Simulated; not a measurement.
**Molecular dynamics of K$_{2}$Ta$_{3}$S$_{6}$**

Input file:

```yaml
crystal:
  lattice:
    - [2.939279, 1.696993, 15.787876]
    - [-2.939279, 1.696993, 15.787876]
    - [0.0, -3.393987, 15.787876]
  atoms:
    - { symbol: K, position: [0.05639226, 0.12029556, 0.06380054] }
    - { symbol: K, position: [0.35267961, 0.46182484, 0.4386545] }
    - { symbol: K, position: [0.5426604, 0.52654303, 0.6757132] }
    - { symbol: K, position: [0.92109451, 0.85547223, 0.95929304] }
    - { symbol: Ta, position: [-0.01789091, -0.00156563, 0.02351168] }
    - { symbol: Ta, position: [0.62524484, 0.66642422, 0.70605651] }
    - { symbol: Ta, position: [0.31038247, 0.3226346, 0.36310839] }
    - { symbol: Ta, position: [0.79814349, 0.19059912, 0.50242921] }
    - { symbol: Ta, position: [0.14146474, 0.48760197, 0.86322154] }
    - { symbol: Ta, position: [0.45307156, 0.82640303, 0.2194905] }
    - { symbol: S, position: [0.45224062, 0.12580451, 0.82600095] }
    - { symbol: S, position: [0.06796185, 0.81813371, 0.51192949] }
    - { symbol: S, position: [0.79800707, 0.43993236, 0.16477045] }
    - { symbol: S, position: [0.50914238, 0.17985687, 0.89414169] }
    - { symbol: S, position: [0.12949228, 0.85364221, 0.61316603] }
    - { symbol: S, position: [0.84316837, 0.53466283, 0.2207359] }
    - { symbol: S, position: [0.35946371, 0.04695549, 0.69256328] }
    - { symbol: S, position: [0.01303175, 0.68393048, 0.39602449] }
    - { symbol: S, position: [0.64012029, 0.38543782, 0.07074709] }
    - { symbol: S, position: [0.62229261, 0.30267431, 0.97901095] }
    - { symbol: S, position: [0.25519508, 0.96103792, 0.67752975] }
    - { symbol: S, position: [0.92311113, 0.62480706, 0.35238192] }
basis:
  ecutwfc: 420.0
kpoints:
  mp_grid: { grid: [2, 2, 2] }
hamiltonian:
  xc: lda
scf:
  occupations: { method: fermi_dirac, width: 0.05 }
  lower_state_search: "off"
md:
  timestep: 2
  n_steps: 220
  ensemble: nvt_nose_hoover
  temperature: 910.0
  initial_velocities: maxwell_boltzmann
  seed: 994138
  nose_hoover: { tau: 50.0, chain_length: 5 }
```

Run as:

```bash
$ dft run input.yaml --threads 2 --pin off --max-ram 5120MiB --backend cpu --events-out ev --progress --plain --runs-dir out
```

It goes on from the last frame of an earlier run, with new velocities.

Output, in part (step lines):

```
md step     0: t =     0.00 fs  T =   910.0 K  F+E_penalty+E_count = -74541.65049396 eV  E_kin = 2.470159 eV  conserved = -74539.18033538 eV  (9 SCF iters)
md step     1: t =     2.00 fs  T =   878.8 K  F+E_penalty+E_count = -74541.56553242 eV  E_kin = 2.385371 eV  conserved = -74539.18019415 eV  (7 SCF iters)
md step     2: t =     4.00 fs  T =   851.1 K  F+E_penalty+E_count = -74541.48992974 eV  E_kin = 2.310157 eV  conserved = -74539.18009039 eV  (7 SCF iters)
md step     3: t =     6.00 fs  T =   827.5 K  F+E_penalty+E_count = -74541.42520678 eV  E_kin = 2.246282 eV  conserved = -74539.17998908 eV  (7 SCF iters)
md step     4: t =     8.00 fs  T =   808.7 K  F+E_penalty+E_count = -74541.37271943 eV  E_kin = 2.195284 eV  conserved = -74539.17987094 eV  (7 SCF iters)
md step     5: t =    10.00 fs  T =   795.3 K  F+E_penalty+E_count = -74541.33395499 eV  E_kin = 2.158779 eV  conserved = -74539.17973829 eV  (4 SCF iters)
md step     6: t =    12.00 fs  T =   787.8 K  F+E_penalty+E_count = -74541.31052636 eV  E_kin = 2.138460 eV  conserved = -74539.17961029 eV  (3 SCF iters)
md step     7: t =    14.00 fs  T =   786.8 K  F+E_penalty+E_count = -74541.30390865 eV  E_kin = 2.135851 eV  conserved = -74539.17951427 eV  (3 SCF iters)
[... lines left out ...]
md step   220: t =   440.00 fs  T =   971.5 K  F+E_penalty+E_count = -74541.34668051 eV  E_kin = 2.636995 eV  conserved = -74539.17944546 eV  (8 SCF iters)
```

The steps, from the saved trajectory:

```
time (fs)  T (K)  potential energy less start (eV)  conserved less start (meV/atom)
        0    910                             0.000                             0.00
       14    787                             0.347                             0.04
       28    939                            -0.012                            -0.03
       42    965                            -0.018                            -0.07
       56    747                             0.637                             0.10
       70    974                             0.168                            -0.05
       84   1076                             0.188                             0.00
       98   1017                             0.716                             0.09
      112   1105                             0.892                             0.08
      126   1202                             0.984                             0.13
      140   1372                             0.701                             0.07
      154   1292                             0.828                             0.07
      168   1036                             1.253                             0.08
      182    905                             1.342                             0.10
      196   1010                             0.823                             0.06
      210   1139                             0.217                            -0.01
      224    997                             0.336                             0.01
      238    856                             0.557                             0.07
      252   1021                             0.012                            -0.05
      266    933                             0.147                            -0.03
      280    734                             0.625                             0.07
      294    865                             0.262                            -0.02
      308    912                             0.152                            -0.03
      322    848                             0.352                             0.05
      336   1050                            -0.157                            -0.02
      350   1093                            -0.288                            -0.08
      364    758                             0.544                             0.05
      378    690                             0.694                             0.04
      392    861                             0.265                            -0.04
      406    898                             0.250                             0.02
      420    962                             0.179                             0.00
      434    983                             0.233                             0.02
```

All steps were run. The conserved energy stayed within 0.14 meV per atom of its start (net change 0.04 meV per atom), so the integration is sound. A run of 0.44 ps of so small a system gives no equilibrium averages. Limits of this set-up: coarse k mesh.

Mean squared displacements from the first frame to the last, about the centre of mass: K 0.19 Å², Ta 0.10 Å², S 0.12 Å².

Last frame:

```xyz
22
Lattice="2.9393 1.6970 15.7879 -2.9393 1.6970 15.7879 0.0000 -3.3940 15.7879" Properties=species:S:1:pos:R:3
K -0.179 -0.148 3.931
K -0.079 0.136 19.615
K 0.439 -0.035 27.763
K 0.556 -0.230 43.244
Ta 0.181 0.034 -0.190
Ta 0.067 -0.101 31.593
Ta 0.144 -0.065 15.770
Ta 1.716 -0.306 23.686
Ta -1.342 -1.993 23.658
Ta -1.411 1.426 23.539
S 0.438 -1.910 22.155
S -2.384 -0.465 22.242
S 0.817 1.517 22.032
S 0.622 -2.023 25.189
S -2.130 -0.331 25.240
S 0.643 1.279 25.064
S 1.019 -1.833 17.282
S -2.100 -0.134 17.336
S 1.160 1.588 17.252
S 0.970 -1.718 29.834
S -1.878 0.104 29.935
S 1.215 1.642 30.093
```

Time of the run: 28 min on 2 threads of Arm Neoverse V1, with other jobs on the host, peak memory 1.3 GiB.
